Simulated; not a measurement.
# C6H12O: single points with varied inputs

Aim: run C6H12O under a spread of inputs, and see what each costs and gives.

Computed with an electronic-structure code, Gaussian basis. Level: the settings change from run to run.

### 1 The relaxed structure

An earlier PBE0-D4 in a triple-zeta def2 set relaxation fixed the geometry.

SMILES `CCCCCC=O`, 19 atoms, charge 0, spin multiplicity 1.

Atoms are counted from 1 here; the program's logs count them from 0.

Bond lengths: C1–C2 1.519 Å, C1–H8 1.094 Å, C1–H9 1.094 Å, C1–H10 1.092 Å, C2–C3 1.519 Å, C2–H11 1.096 Å, C2–H12 1.096 Å, C3–C4 1.520 Å, C3–H13 1.097 Å, C3–H14 1.097 Å, C4–C5 1.525 Å, C4–H15 1.097 Å, C4–H16 1.094 Å, C5–C6 1.499 Å, C5–H17 1.093 Å, C5–H18 1.098 Å, C6–O7 1.200 Å, C6–H19 1.115 Å. Angles: C2–C1–H8 111.1°, C2–C1–H9 111.1°, C2–C1–H10 111.6°, H8–C1–H9 107.5°, H8–C1–H10 107.7°, H9–C1–H10 107.7°, C1–C2–C3 113.0°, C1–C2–H11 109.7°, C1–C2–H12 109.7°, C3–C2–H11 109.2°, C3–C2–H12 109.1°, H11–C2–H12 106.0°, C2–C3–C4 113.2°, C2–C3–H13 109.3°, C2–C3–H14 109.5°, C4–C3–H13 109.7°, C4–C3–H14 109.2°, H13–C3–H14 105.7° and more.

Geometry (Å):

```
C     2.6933   -0.7840   -0.4553
C     1.2096   -1.0701   -0.6066
C     0.3363   -0.0953    0.1650
C    -1.1497   -0.3802    0.0208
C    -2.0237    0.5953    0.8030
C    -1.9401    1.9860    0.2506
O    -1.7273    2.9778    0.8913
H     2.9396    0.2187   -0.8154
H     3.0003   -0.8408    0.5927
H     3.2993   -1.4973   -1.0182
H     0.9342   -1.0386   -1.6672
H     0.9942   -2.0907   -0.2691
H     0.5519    0.9273   -0.1696
H     0.6079   -0.1225    1.2274
H    -1.4286   -0.3471   -1.0398
H    -1.3635   -1.3996    0.3567
H    -1.7614    0.6200    1.8633
H    -3.0749    0.2888    0.7221
H    -2.0975    2.0522   -0.8517
```

### 2 revPBE0/6-31G

Options: atoms shaken by 0.08 Å, D4 dispersion.

in.yaml reads:

```yaml
crystal:
  periodic: [false, false, false]
  atoms:
    - {symbol: C, position_ang: [2.732936, -0.788972, -0.372847]}
    - {symbol: C, position_ang: [1.160999, -1.000440, -0.689236]}
    - {symbol: C, position_ang: [0.341932, -0.219428, 0.184223]}
    - {symbol: C, position_ang: [-1.226292, -0.451836, -0.119814]}
    - {symbol: C, position_ang: [-1.904247, 0.599636, 0.777724]}
    - {symbol: C, position_ang: [-2.048557, 1.965311, 0.251951]}
    - {symbol: O, position_ang: [-1.779530, 3.010550, 0.839060]}
    - {symbol: H, position_ang: [3.025975, 0.168203, -0.854676]}
    - {symbol: H, position_ang: [2.984510, -0.782691, 0.581597]}
    - {symbol: H, position_ang: [3.263131, -1.496004, -0.865822]}
    - {symbol: H, position_ang: [0.927494, -1.040267, -1.745888]}
    - {symbol: H, position_ang: [0.971166, -2.060910, -0.182335]}
    - {symbol: H, position_ang: [0.599176, 0.885198, -0.209413]}
    - {symbol: H, position_ang: [0.745219, -0.150745, 1.273867]}
    - {symbol: H, position_ang: [-1.421045, -0.420058, -1.121561]}
    - {symbol: H, position_ang: [-1.376926, -1.327483, 0.349719]}
    - {symbol: H, position_ang: [-1.808753, 0.678137, 1.860991]}
    - {symbol: H, position_ang: [-3.031277, 0.386870, 0.650253]}
    - {symbol: H, position_ang: [-2.084883, 2.043125, -0.761758]}
basis:
  gaussian: {orbitals: 6-31G}
hamiltonian: {xc: {name: revPBE0}, dispersion: d4}
output: {forces: true}
```

Started as:

```sh
$ dft run in.yaml --threads 2 --pin off --events-out ev --progress --plain --max-ram 20480MiB --backend cpu
```

What it wrote, cut to the lines that bear on the results:

```text
Functional definition: revPBE0
  name "revPBE0"
  cite "Zhang & Yang, Phys. Rev. Lett. 80, 890 (1998) doi:10.1103/PhysRevLett.80.890"
  cite "Adamo & Barone, J. Chem. Phys. 110, 6158 (1999) doi:10.1063/1.478522"
  cite "Perdew, Burke & Ernzerhof, Phys. Rev. Lett. 77, 3865 (1996) doi:10.1103/PhysRevLett.77.3865"
[...]
1221 factors; integrals over basis functions are off by at most 2.1e-4 eV
[...]
mean field -8456.02573347 eV, -310.7532140051 hartree, gradient 2.6e-5 eV, S^2 0.000000; 0 other end points of the search recorded, 0 dependent functions left out
[...]
reference -8456.02575798 eV, -310.7532149057 hartree; 28, 28 occupied and 59, 59 virtual orbitals, 1221 factors
Total energy: -8456.86289600 eV, -310.7839791605 hartree
Atom 0 at     2.732936    -0.788972    -0.372847 Å, force    -4.010189     2.861814    -5.104650 eV/Å
Atom 1 at     1.160999    -1.000440    -0.689236 Å, force     3.627716    -5.265245     2.684522 eV/Å
Atom 2 at     0.341932    -0.219428     0.184223 Å, force    -1.012020     5.875278    -0.715724 eV/Å
Atom 3 at    -1.226292    -0.451836    -0.119814 Å, force     4.186012     3.982103     4.934534 eV/Å
Atom 4 at    -1.904247     0.599636     0.777724 Å, force    -4.667099     0.074586    -0.864869 eV/Å
Atom 5 at    -2.048557     1.965311     0.251951 Å, force     3.352961     0.198970     1.491878 eV/Å
Atom 6 at    -1.779530     3.010550     0.839060 Å, force    -0.564866     0.937834     1.348035 eV/Å
Atom 7 at     3.025975     0.168203    -0.854676 Å, force    -0.026247    -0.135971     0.471917 eV/Å
Atom 8 at     2.984510    -0.782691     0.581597 Å, force     0.734636     0.065245     4.875342 eV/Å
Atom 9 at     3.263131    -1.496004    -0.865822 Å, force     1.853031    -2.661576    -1.634994 eV/Å
Atom 10 at     0.927494    -1.040267    -1.745888 Å, force    -0.063437     0.217044    -0.192086 eV/Å
Atom 11 at     0.971166    -2.060910    -0.182335 Å, force     0.458759     0.957109    -1.888101 eV/Å
Atom 12 at     0.599176     0.885198    -0.209413 Å, force    -0.967426    -1.394942     1.138327 eV/Å
Atom 13 at     0.745219    -0.150745     1.273867 Å, force    -1.385495    -0.717604    -1.630199 eV/Å
Atom 14 at    -1.421045    -0.420058    -1.121561 Å, force    -0.724145     0.207532    -2.713031 eV/Å
Atom 15 at    -1.376926    -1.327483     0.349719 Å, force    -1.246869    -3.837087     0.996943 eV/Å
Atom 16 at    -1.808753     0.678137     1.860991 Å, force     0.956055    -0.723520     0.001809 eV/Å
Atom 17 at    -3.031277     0.386870     0.650253 Å, force     0.641439    -0.517372     0.538826 eV/Å
Atom 18 at    -2.084883     2.043125    -0.761758 Å, force    -1.142814    -0.124197    -3.738479 eV/Å
Dipole moment:    -0.020374    -0.673662    -0.255580 e Å
```

Wall time 2.7 s (2 threads of AMD EPYC 7R13, shared host).

Largest force 7.598 eV/Å, dipole 3.46 D.

### 3 wB97X-V/def2-TZVPD

in.yaml reads:

```yaml
crystal:
  periodic: [false, false, false]
  atoms:
    - {symbol: C, position_ang: [2.693313, -0.783981, -0.455335]}
    - {symbol: C, position_ang: [1.209625, -1.070079, -0.606590]}
    - {symbol: C, position_ang: [0.336337, -0.095328, 0.165010]}
    - {symbol: C, position_ang: [-1.149724, -0.380176, 0.020794]}
    - {symbol: C, position_ang: [-2.023652, 0.595291, 0.803006]}
    - {symbol: C, position_ang: [-1.940129, 1.985997, 0.250580]}
    - {symbol: O, position_ang: [-1.727262, 2.977824, 0.891317]}
    - {symbol: H, position_ang: [2.939593, 0.218745, -0.815401]}
    - {symbol: H, position_ang: [3.000346, -0.840827, 0.592671]}
    - {symbol: H, position_ang: [3.299291, -1.497336, -1.018228]}
    - {symbol: H, position_ang: [0.934229, -1.038644, -1.667229]}
    - {symbol: H, position_ang: [0.994172, -2.090692, -0.269149]}
    - {symbol: H, position_ang: [0.551938, 0.927313, -0.169641]}
    - {symbol: H, position_ang: [0.607923, -0.122471, 1.227447]}
    - {symbol: H, position_ang: [-1.428618, -0.347082, -1.039785]}
    - {symbol: H, position_ang: [-1.363531, -1.399577, 0.356747]}
    - {symbol: H, position_ang: [-1.761438, 0.620026, 1.863343]}
    - {symbol: H, position_ang: [-3.074913, 0.288816, 0.722137]}
    - {symbol: H, position_ang: [-2.097503, 2.052180, -0.851704]}
basis:
  gaussian: {orbitals: def2-TZVPD}
hamiltonian: {xc: {name: wB97X-V}}
```

Started as:

```sh
$ dft run in.yaml --threads 2 --pin off --events-out ev --progress --plain --max-ram 20480MiB --backend cuda --devices 0, --max-vram 18GiB
```

What it wrote, cut to the lines that bear on the results:

```text
Functional definition: wB97X-V
  name "wB97X-V"
  cite "Mardirossian & Head-Gordon, Phys. Chem. Chem. Phys. 16, 9904 (2014) doi:10.1039/C3CP54374A"
  cite "Becke, J. Chem. Phys. 107, 8554 (1997) doi:10.1063/1.475007"
  cite "Vydrov & Van Voorhis, J. Chem. Phys. 133, 244103 (2010) doi:10.1063/1.3521275"
[...]
      + integral(e_c_pw_opposite_spin*poly(b97_u_opposite, cos0, cos1)) + vv10(b, c)
1840 factors; their error is unknown
738 factors; integrals over basis functions are off by at most 2.1e-5 eV
[...]
mean field -8465.75453794 eV, -311.1107409749 hartree, gradient 3.2e-5 eV, S^2 0.000000; 0 other end points of the search recorded, 0 dependent functions left out
reference -8465.75453477 eV, -311.1107408581 hartree; 28, 28 occupied and 342, 342 virtual orbitals, 1840 factors
Total energy: -8465.75453477 eV, -311.1107408581 hartree
```

It took 3.2 s on 1 × H100 (card shared with other runs) with 2 threads of AMD EPYC 7R13, shared host; peak host memory 0.98 GiB.

### 4 PBE0/def2-mTZVP

This run has multiplicity 3, restricted open-shell orbitals, atoms shaken by 0.03 Å, D3(BJ) dispersion.

in.yaml reads:

```yaml
crystal:
  periodic: [false, false, false]
  atoms:
    - {symbol: C, position_ang: [2.718052, -0.786380, -0.478353]}
    - {symbol: C, position_ang: [1.215556, -1.024796, -0.637101]}
    - {symbol: C, position_ang: [0.373422, -0.083985, 0.154790]}
    - {symbol: C, position_ang: [-1.115836, -0.395314, -0.001653]}
    - {symbol: C, position_ang: [-2.072232, 0.543130, 0.794495]}
    - {symbol: C, position_ang: [-1.937217, 2.065148, 0.291157]}
    - {symbol: O, position_ang: [-1.743644, 2.990047, 0.868194]}
    - {symbol: H, position_ang: [2.987103, 0.224649, -0.785223]}
    - {symbol: H, position_ang: [2.982146, -0.866827, 0.536472]}
    - {symbol: H, position_ang: [3.356507, -1.525851, -1.076244]}
    - {symbol: H, position_ang: [0.960051, -1.020585, -1.613423]}
    - {symbol: H, position_ang: [1.010818, -2.036686, -0.288891]}
    - {symbol: H, position_ang: [0.495036, 0.874065, -0.161387]}
    - {symbol: H, position_ang: [0.593579, -0.117350, 1.230928]}
    - {symbol: H, position_ang: [-1.467510, -0.412605, -1.033072]}
    - {symbol: H, position_ang: [-1.390993, -1.410680, 0.397698]}
    - {symbol: H, position_ang: [-1.773981, 0.584860, 1.877758]}
    - {symbol: H, position_ang: [-3.072693, 0.259311, 0.706681]}
    - {symbol: H, position_ang: [-2.078756, 2.033840, -0.813301]}
basis:
  gaussian: {orbitals: def2-mTZVP}
magnetization: {spin_polarized: false, initial_magnetization: 2}
hamiltonian: {xc: {name: PBE0}, dispersion: d3bj}
```

Started as:

```sh
$ dft run in.yaml --threads 2 --pin off --events-out ev --progress --plain --max-ram 20480MiB --backend cpu
```

What it wrote:

```text
Functional definition: PBE0
  name "PBE0"
  cite "Adamo & Barone, J. Chem. Phys. 110, 6158 (1999) doi:10.1063/1.478522"
  cite "Perdew, Burke & Ernzerhof, Phys. Rev. Lett. 77, 3865 (1996) doi:10.1103/PhysRevLett.77.3865"
  parent pbe
  parameter a = 0.25
  parameter kappa = 0.804
  parameter beta = 0.06672455060314922
  exchange = (1 - a)*pbe_x(kappa = kappa, mu = beta*pi^2/3) + a*exact_x
  correlation = pbe_c(beta = beta)
1784 factors; their error is unknown
mean field evaluation 1: about -8438.3179 eV, gradient 7.6e1 eV
mean field evaluation 2: about -8425.7873 eV, gradient 9.5e1 eV
mean field evaluation 4: about -8451.8067 eV, gradient 7.0e0 eV
mean field evaluation 8: about -8451.9534 eV, gradient 2.3e-1 eV
mean field evaluation 16: about -8451.8850 eV, gradient 7.2e-4 eV
mean field -8451.88500891 eV, -310.6010451841 hartree, gradient 3.1e-5 eV, S^2 2.000000; 0 other end points of the search recorded, 0 dependent functions left out
reference -8451.88504999 eV, -310.6010466938 hartree; 29, 27 occupied and 145, 147 virtual orbitals, 1784 factors
Total energy: -8452.23146419 eV, -310.6137771807 hartree
```

Wall time 6 s (2 threads of AMD EPYC 7R13, shared host).

### 5 wB97X-V/def2-SVP

Set apart from the defaults: multiplicity 3, atoms shaken by 0.03 Å, the search for lower states set to off.

in.yaml reads:

```yaml
crystal:
  periodic: [false, false, false]
  atoms:
    - {symbol: C, position_ang: [2.704499, -0.771163, -0.455032]}
    - {symbol: C, position_ang: [1.193126, -1.015815, -0.546283]}
    - {symbol: C, position_ang: [0.383177, -0.092821, 0.199653]}
    - {symbol: C, position_ang: [-1.172720, -0.426446, 0.006850]}
    - {symbol: C, position_ang: [-2.035097, 0.562614, 0.780020]}
    - {symbol: C, position_ang: [-1.972890, 1.993823, 0.241053]}
    - {symbol: O, position_ang: [-1.720128, 3.031983, 0.876074]}
    - {symbol: H, position_ang: [2.983227, 0.216688, -0.814160]}
    - {symbol: H, position_ang: [3.012194, -0.819777, 0.556619]}
    - {symbol: H, position_ang: [3.307442, -1.475337, -1.060927]}
    - {symbol: H, position_ang: [0.965961, -1.075876, -1.660199]}
    - {symbol: H, position_ang: [0.980612, -2.140703, -0.280467]}
    - {symbol: H, position_ang: [0.574365, 0.920967, -0.122402]}
    - {symbol: H, position_ang: [0.576809, -0.147902, 1.246856]}
    - {symbol: H, position_ang: [-1.398169, -0.348194, -1.059293]}
    - {symbol: H, position_ang: [-1.355815, -1.397200, 0.350858]}
    - {symbol: H, position_ang: [-1.766814, 0.679065, 1.855264]}
    - {symbol: H, position_ang: [-3.005676, 0.302923, 0.718364]}
    - {symbol: H, position_ang: [-2.075253, 2.063080, -0.867451]}
basis:
  gaussian: {orbitals: def2-SVP}
magnetization: {spin_polarized: true, initial_magnetization: 2}
hamiltonian: {xc: {name: wB97X-V}}
scf: {lower_state_search: off}
output: {forces: true}
```

Launched as before.

What it wrote, cut to the lines that bear on the results:

```text
Functional definition: wB97X-V
  name "wB97X-V"
  cite "Mardirossian & Head-Gordon, Phys. Chem. Chem. Phys. 16, 9904 (2014) doi:10.1039/C3CP54374A"
  cite "Becke, J. Chem. Phys. 107, 8554 (1997) doi:10.1063/1.475007"
  cite "Vydrov & Van Voorhis, J. Chem. Phys. 133, 244103 (2010) doi:10.1063/1.3521275"
[...]
      + integral(e_c_pw_opposite_spin*poly(b97_u_opposite, cos0, cos1)) + vv10(b, c)
[...]
1624 factors; integrals over basis functions are off by at most 1.3e-3 eV
442 factors; integrals over basis functions are off by at most 7.9e-6 eV
[...]
mean field -8452.09023830 eV, -310.6085872250 hartree, gradient 1.3e-6 eV, S^2 2.005678; 0 other end points of the search recorded, 0 dependent functions left out
[...]
reference -8452.09023641 eV, -310.6085871557 hartree; 29, 27 occupied and 129, 131 virtual orbitals, 1624 factors
Total energy: -8452.09023641 eV, -310.6085871557 hartree
[...]
Atom 11 at     0.980612    -2.140703    -0.280467 Å, force     0.318885     1.765937     0.075666 eV/Å
Atom 12 at     0.574365     0.920967    -0.122402 Å, force     0.036544     0.851341    -0.166116 eV/Å
Atom 13 at     0.576809    -0.147902     1.246856 Å, force     0.431343    -0.019461     1.388896 eV/Å
Atom 14 at    -1.398169    -0.348194    -1.059293 Å, force    -0.205964    -0.177511    -0.366834 eV/Å
Atom 15 at    -1.355815    -1.397200     0.350858 Å, force    -0.423101    -2.124841     0.584803 eV/Å
Atom 16 at    -1.766814     0.679065     1.855264 Å, force     0.004366    -0.555482    -0.288250 eV/Å
Atom 17 at    -3.005676     0.302923     0.718364 Å, force    -4.144963    -1.371328    -0.027550 eV/Å
Atom 18 at    -2.075253     2.063080    -0.867451 Å, force     0.104709     0.369533     0.238966 eV/Å
Dipole moment:    -0.016681    -0.330091    -0.131028 e Å
Checks for a lower state left out: stability, starts, cluster_reference, orbital_swaps, neighbouring_geometries, increment
```

It took 17 s on 2 threads of AMD EPYC 7R13, shared host.

Largest force 5.387 eV/Å, dipole 1.71 D, ⟨S²⟩ 2.006.

### 6 wB97X-V/6-31++G**

in.yaml reads:

```yaml
crystal:
  periodic: [false, false, false]
  atoms:
    - {symbol: C, position_ang: [2.693313, -0.783981, -0.455335]}
    - {symbol: C, position_ang: [1.209625, -1.070079, -0.606590]}
    - {symbol: C, position_ang: [0.336337, -0.095328, 0.165010]}
    - {symbol: C, position_ang: [-1.149724, -0.380176, 0.020794]}
    - {symbol: C, position_ang: [-2.023652, 0.595291, 0.803006]}
    - {symbol: C, position_ang: [-1.940129, 1.985997, 0.250580]}
    - {symbol: O, position_ang: [-1.727262, 2.977824, 0.891317]}
    - {symbol: H, position_ang: [2.939593, 0.218745, -0.815401]}
    - {symbol: H, position_ang: [3.000346, -0.840827, 0.592671]}
    - {symbol: H, position_ang: [3.299291, -1.497336, -1.018228]}
    - {symbol: H, position_ang: [0.934229, -1.038644, -1.667229]}
    - {symbol: H, position_ang: [0.994172, -2.090692, -0.269149]}
    - {symbol: H, position_ang: [0.551938, 0.927313, -0.169641]}
    - {symbol: H, position_ang: [0.607923, -0.122471, 1.227447]}
    - {symbol: H, position_ang: [-1.428618, -0.347082, -1.039785]}
    - {symbol: H, position_ang: [-1.363531, -1.399577, 0.356747]}
    - {symbol: H, position_ang: [-1.761438, 0.620026, 1.863343]}
    - {symbol: H, position_ang: [-3.074913, 0.288816, 0.722137]}
    - {symbol: H, position_ang: [-2.097503, 2.052180, -0.851704]}
basis:
  gaussian: {orbitals: "6-31++G**"}
hamiltonian: {xc: {name: wB97X-V}}
output: {forces: true}
```

The command is unchanged.

What it wrote, cut to the lines that bear on the results:

```text
Functional definition: wB97X-V
  name "wB97X-V"
  cite "Mardirossian & Head-Gordon, Phys. Chem. Chem. Phys. 16, 9904 (2014) doi:10.1039/C3CP54374A"
  cite "Becke, J. Chem. Phys. 107, 8554 (1997) doi:10.1063/1.475007"
  cite "Vydrov & Van Voorhis, J. Chem. Phys. 133, 244103 (2010) doi:10.1063/1.3521275"
[...]
      + integral(e_c_pw_opposite_spin*poly(b97_u_opposite, cos0, cos1)) + vv10(b, c)
1860 factors; integrals over basis functions are off by at most 1.3e-3 eV
518 factors; integrals over basis functions are off by at most 1.3e-5 eV
[...]
mean field -8463.19233500 eV, -311.0165817534 hartree, gradient 3.8e-5 eV, S^2 0.000000; 0 other end points of the search recorded, 0 dependent functions left out
[...]
reference -8463.19232965 eV, -311.0165815569 hartree; 28, 28 occupied and 177, 177 virtual orbitals, 1860 factors
Total energy: -8463.19232965 eV, -311.0165815569 hartree
[...]
Atom 9 at     3.299291    -1.497336    -1.018228 Å, force     0.078104    -0.091520    -0.072536 eV/Å
Atom 10 at     0.934229    -1.038644    -1.667229 Å, force    -0.031283     0.008835    -0.143565 eV/Å
Atom 11 at     0.994172    -2.090692    -0.269149 Å, force    -0.023049    -0.133759     0.049975 eV/Å
Atom 12 at     0.551938     0.927313    -0.169641 Å, force     0.038623     0.138563    -0.057247 eV/Å
Atom 13 at     0.607923    -0.122471     1.227447 Å, force     0.033941    -0.009559     0.146074 eV/Å
Atom 14 at    -1.428618    -0.347082    -1.039785 Å, force    -0.037315     0.000041    -0.149695 eV/Å
Atom 15 at    -1.363531    -1.399577     0.356747 Å, force    -0.027082    -0.133902     0.050588 eV/Å
Atom 16 at    -1.761438     0.620026     1.863343 Å, force     0.041089    -0.003181     0.143245 eV/Å
Atom 17 at    -3.074913     0.288816     0.722137 Å, force    -0.109866    -0.033102     0.008093 eV/Å
Atom 18 at    -2.097503     2.052180    -0.851704 Å, force    -0.000238     0.043474    -0.051278 eV/Å
Dipole moment:    -0.046794    -0.599333    -0.242587 e Å
```

Wall time 16 s (2 threads of AMD EPYC 7R13, shared host).

Largest force 1.134 eV/Å, dipole 3.11 D.

### 7 B3LYP5/def2-SVP

This run has atoms shaken by 0.15 Å.

in.yaml reads:

```yaml
crystal:
  periodic: [false, false, false]
  atoms:
    - {symbol: C, position_ang: [2.816667, -0.977074, -0.729153]}
    - {symbol: C, position_ang: [1.473334, -1.174808, -0.451497]}
    - {symbol: C, position_ang: [0.230411, -0.167442, 0.154785]}
    - {symbol: C, position_ang: [-1.214602, -0.328925, 0.141815]}
    - {symbol: C, position_ang: [-1.936503, 0.493940, 1.190888]}
    - {symbol: C, position_ang: [-1.720286, 1.966877, 0.478943]}
    - {symbol: O, position_ang: [-1.682101, 3.012142, 0.802933]}
    - {symbol: H, position_ang: [2.797875, 0.326665, -0.790199]}
    - {symbol: H, position_ang: [3.087120, -0.930131, 0.786463]}
    - {symbol: H, position_ang: [3.364303, -1.685222, -0.872606]}
    - {symbol: H, position_ang: [1.094944, -0.895048, -1.383731]}
    - {symbol: H, position_ang: [0.915455, -2.046883, -0.114447]}
    - {symbol: H, position_ang: [0.594517, 0.975921, -0.140329]}
    - {symbol: H, position_ang: [0.614271, 0.029695, 1.184837]}
    - {symbol: H, position_ang: [-1.546173, -0.257690, -1.082239]}
    - {symbol: H, position_ang: [-1.442630, -1.457210, 0.243587]}
    - {symbol: H, position_ang: [-1.957967, 0.527158, 1.815983]}
    - {symbol: H, position_ang: [-3.104751, 0.315408, 0.776062]}
    - {symbol: H, position_ang: [-2.115043, 2.304236, -0.905630]}
basis:
  gaussian: {orbitals: def2-SVP}
hamiltonian: {xc: {name: B3LYP5}}
output: {forces: true}
```

The command is unchanged.

What it wrote, cut to the lines that bear on the results:

```text
Functional definition: B3LYP5
  name "B3LYP5"
  cite "Stephens, Devlin, Chabalowski & Frisch, J. Phys. Chem. 98, 11623 (1994) doi:10.1021/j100096a001"
  cite "Becke, Phys. Rev. A 38, 3098 (1988) doi:10.1103/PhysRevA.38.3098"
  cite "Lee, Yang & Parr, Phys. Rev. B 37, 785 (1988) doi:10.1103/PhysRevB.37.785"
  cite "Vosko, Wilk & Nusair, Can. J. Phys. 58, 1200 (1980) doi:10.1139/p80-159"
[...]
1626 factors; integrals over basis functions are off by at most 1.5e-3 eV
[...]
mean field -8431.53849942 eV, -309.8533247516 hartree, gradient 3.0e-5 eV, S^2 0.000000; 0 other end points of the search recorded, 0 dependent functions left out
[...]
reference -8431.53879460 eV, -309.8533355992 hartree; 28, 28 occupied and 130, 130 virtual orbitals, 1626 factors
Total energy: -8431.53879460 eV, -309.8533355992 hartree
[...]
Atom 9 at     3.364303    -1.685222    -0.872606 Å, force     7.378999    -8.301088    -3.069599 eV/Å
Atom 10 at     1.094944    -0.895048    -1.383731 Å, force    -1.643300    -1.001402    -3.099473 eV/Å
Atom 11 at     0.915455    -2.046883    -0.114447 Å, force     1.190204    -1.400052    -0.209462 eV/Å
Atom 12 at     0.594517     0.975921    -0.140329 Å, force    -1.176783    -2.228032    -0.255210 eV/Å
Atom 13 at     0.614271     0.029695     1.184837 Å, force    -0.561219    -0.659051     0.454512 eV/Å
Atom 14 at    -1.546173    -0.257690    -1.082239 Å, force     0.077595     0.685782     3.444281 eV/Å
Atom 15 at    -1.442630    -1.457210     0.243587 Å, force     0.190017     1.172032     0.336377 eV/Å
Atom 16 at    -1.957967     0.527158     1.815983 Å, force    -0.855509     3.090083    77.195653 eV/Å
Atom 17 at    -3.104751     0.315408     0.776062 Å, force     2.646117     0.684351     1.478916 eV/Å
Atom 18 at    -2.115043     2.304236    -0.905630 Å, force     0.880745    -3.210481     1.596192 eV/Å
Dipole moment:    -0.095794    -0.454915    -0.008484 e Å
```

It took 4.1 s on 2 threads of AMD EPYC 7R13, shared host.

Largest force 82.472 eV/Å, dipole 2.23 D.

[end of part 1 of 2]
